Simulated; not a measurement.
# CuCl2 (P4/mmm): band structure

Does CuCl2 (P4/mmm) have a gap, and where are its band edges? Aim: a band structure, for CuCl2 (P4/mmm), run from a script.

All numbers are computed with the Python package of the program. Level of theory: DFT LDA, plane waves, PAW.

## (1) Starting point

Symmetry: P4/mmm, No. 123, tetragonal system. The conventional cell has a = 4.521 Å, b = 4.521 Å, c = 4.318 Å, α = 90.00°, β = 90.00°, γ = 90.00°. Cu (site symmetry 4/mmm) is surrounded by 4 Cl at 2.26 Å. Cl (site symmetry mmm) is surrounded by 2 Cu at 2.26 Å.

cucl2.xyz, read by the script:

```xyz
3
Lattice="4.520648 0.0 0.0 0.0 4.520648 0.0 0.0 0.0 4.317712" Properties=species:S:1:pos:R:3 pbc="T T T"
Cu    0.00000000    0.00000000    0.00000000
Cl    2.26032400    0.00000000    0.00000000
Cl    0.00000000    2.26032400    0.00000000
```

## (2) The script

File cucl2.py:

```python
# -*- coding: utf-8 -*-
"""Bands of CuCl2 along a path through the zone."""

import dft as az
import matplotlib.pyplot as plt
import numpy as np

cucl2 = az.Crystal.from_extxyz("cucl2.xyz")

# the path, as fractions of this cell reciprocal vectors
path = [
    ("G", (0.0, 0.0, 0.0)),
    ("X", (0.0, 0.5, 0.0)),
    ("M", (0.5, 0.5, 0.0)),
    ("G", (0.0, 0.0, 0.0)),
    ("Z", (0.0, 0.0, 0.5)),
    ("R", (0.0, 0.5, 0.5)),
]
calc = cucl2.calculation()
calc = calc.functional("lda").basis(41 * az.Ry)
calc = calc.kpoints(6).occupations("fermi_dirac", width=0.15)
calc = calc.band_structure([point for _, point in path], intervals=8)
calc = calc.band_table()
calc = calc.density()
outcome = calc.run()
report = outcome.report

n_atoms = len(report["lattice"]["sites"])
print("F =", round(report["free_energy_ev"], 4), "eV for", n_atoms, "atoms")
print("E(sigma -> 0) =", round(report["energy_sigma0_ev"], 4), "eV, TS =", round(report["entropy_ts_ev"], 5), "eV")
print("closed by", report["closed_by"], "after", report["n_iterations"], "iterations")

gap = None if "band_edges_ev" not in report else report["band_edges_ev"][1] - report["band_edges_ev"][0]
print("gap on the k mesh:", "none reported" if gap is None else f"{gap:.3f} eV")

rho = outcome.density()
total = sum(ch.density_e_per_ang3 for ch in rho.channels[:2]) if len(rho.channels) < 3 else rho.channels[0].density_e_per_ang3
print("grid", rho.dims, "electrons", round(float(total.mean() * rho.cell_volume_ang3), 4))
print(f"density range {total.min():.4f} to {total.max():.4f} e/A^3")
print(np.array2string(total[:: max(rho.dims[0] // 8, 1), :: max(rho.dims[1] // 8, 1), 0], precision=3, suppress_small=True))

bands = outcome.band_structure()
fermi = bands.fermi_energy_ev
reciprocal = 2 * np.pi * np.linalg.inv(outcome.lattice.cell_ang).T
steps = np.linalg.norm(np.diff(bands.kpoints_frac @ reciprocal, axis=0), axis=1)
distance = np.concatenate([[0], np.cumsum(steps)])
fig, ax = plt.subplots(figsize=(5, 4))
for channel, colour in zip(bands.channels, ("C0", "C3")):
    ax.plot(distance, channel.eigenvalues_ev - fermi, colour, lw=1)
ax.set_xticks(distance[::8], [label for label, _ in path])
ax.set(ylim=(-4, 4), ylabel="E - E_F (eV)", xlim=(0, distance[-1]))
ax.grid(axis="x")
fig.savefig("bands.png", dpi=100)
first = bands.channels[0].eigenvalues_ev - fermi
near = np.argsort(np.abs(first.mean(axis=0)))[:4]
for band in sorted(near):
    print(f"band {band + 1}: {first[:, band].min():.3f} to {first[:, band].max():.3f} eV")
```

## (3) The input behind the calls

The package turns the script's settings into the engine's input:

```yaml
crystal:
  lattice:
    - [4.520648, 0.0, 0.0]
    - [0.0, 4.520648, 0.0]
    - [0.0, 0.0, 4.317712]
  atoms:
    - { symbol: Cu, position: [0.0, 0.0, 0.0] }
    - { symbol: Cl, position: [0.5, 0.0, 0.0] }
    - { symbol: Cl, position: [0.0, 0.5, 0.0] }
basis:
  ecutwfc: 557.833418042754
kpoints:
  mp_grid:
    grid: [6, 6, 6]
  band_path:
    path:
      - [0.0, 0.0, 0.0]
      - [0.0, 0.5, 0.0]
      - [0.5, 0.5, 0.0]
      - [0.0, 0.0, 0.0]
      - [0.0, 0.0, 0.5]
      - [0.0, 0.5, 0.5]
    npoints: 8
hamiltonian:
  xc: lda
scf:
  occupations:
    method: fermi_dirac
    width: 0.15
output:
  write_density: true
  eigenvalues: true
```

## (4) Running it

Launch:

```bash
$ python cucl2.py
```

Log:

```text
F = -8644.467 eV for 3 atoms
E(sigma -> 0) = -8644.384 eV, TS = 0.16598 eV
closed by deck_thresholds after 8 iterations
gap on the k mesh: none reported
grid (36, 36, 36) electrons 33.0
density range -0.2462 to 70.2988 e/A^3
[[70.299  7.846  0.503  1.226  0.684  0.684  1.226  0.503  7.846]
 [ 7.846  1.866  0.322  0.755  1.785  1.785  0.755  0.322  1.866]
 [ 0.503  0.322  0.151  0.212  0.451  0.451  0.212  0.151  0.322]
 [ 1.226  0.755  0.212  0.071  0.07   0.07   0.071  0.212  0.755]
 [ 0.684  1.785  0.451  0.07   0.02   0.02   0.07   0.451  1.785]
 [ 0.684  1.785  0.451  0.07   0.02   0.02   0.07   0.451  1.785]
 [ 1.226  0.755  0.212  0.071  0.07   0.07   0.071  0.212  0.755]
 [ 0.503  0.322  0.151  0.212  0.451  0.451  0.212  0.151  0.322]
 [ 7.846  1.866  0.322  0.755  1.785  1.785  0.755  0.322  1.866]]
band 14: -1.659 to -0.374 eV
band 15: -1.229 to -0.374 eV
band 16: -0.856 to 0.121 eV
band 17: -0.784 to 1.746 eV
```

Run time: 13 s. Hardware: 1 thread, shared host.

## (5) Size and end state of the run

The report of the run holds:

```
             item        value
SCF cycles in all            8
  k-points solved           40
      plane waves         2657
            bands           21
valence electrons           33
 free energy (eV)  -8644.46702
 Fermi level (eV)        0.866
```

## (6) Band structure

The run's results hold a band table, bands.tsv.

bands.tsv at the labelled points (eV, zero at the Fermi level; the bands nearest the Fermi level):

```
point  band 14  band 15  band 16  band 17  band 18  band 19  band 20  band 21
    Γ    -1.66    -0.89    -0.78    -0.78     2.42     5.92     9.02    10.05
    X    -1.53    -0.91    -0.58    -0.39     5.68     7.26     8.06     8.79
    M    -0.37    -0.37     0.12     1.75     6.46     7.47     7.57     7.57
    Γ    -1.66    -0.89    -0.78    -0.78     2.42     5.92     9.02    10.05
    Z    -1.53    -1.23    -0.75    -0.75     3.23     6.49     8.46     9.14
    R    -1.60    -0.73    -0.62    -0.55     5.33     7.03     8.18     9.74
```

## (7) Summary of results

| quantity | value |
| --- | --- |
| free energy | -8644.4670 eV (-2881.4890 eV/atom) |
| bands on the path | cross the Fermi level |

Bands cross the Fermi level along the path, so it is a metal at this level. Reading the output:
- A total without «per atom» is that of the cell as typed.
- The cell holds an odd number of electrons and is run without spin, so a magnetic state may lie lower.
- For a metal this k-point mesh is coarse: on a finer one energies can move by several to tens of meV an atom and pressures by half a GPa or more, differences at one mesh by less.
- Without a Hubbard U or exact exchange, semilocal functionals often make such 3d compounds metallic or too weakly gapped.
- Grid values close to the nuclei reflect the PAW or pseudopotential construction, not the all-electron fields.
- This cell is a computed structure, which may not be the phase found in nature.
- Gaps and levels are Kohn-Sham values on a finite set of k-points.
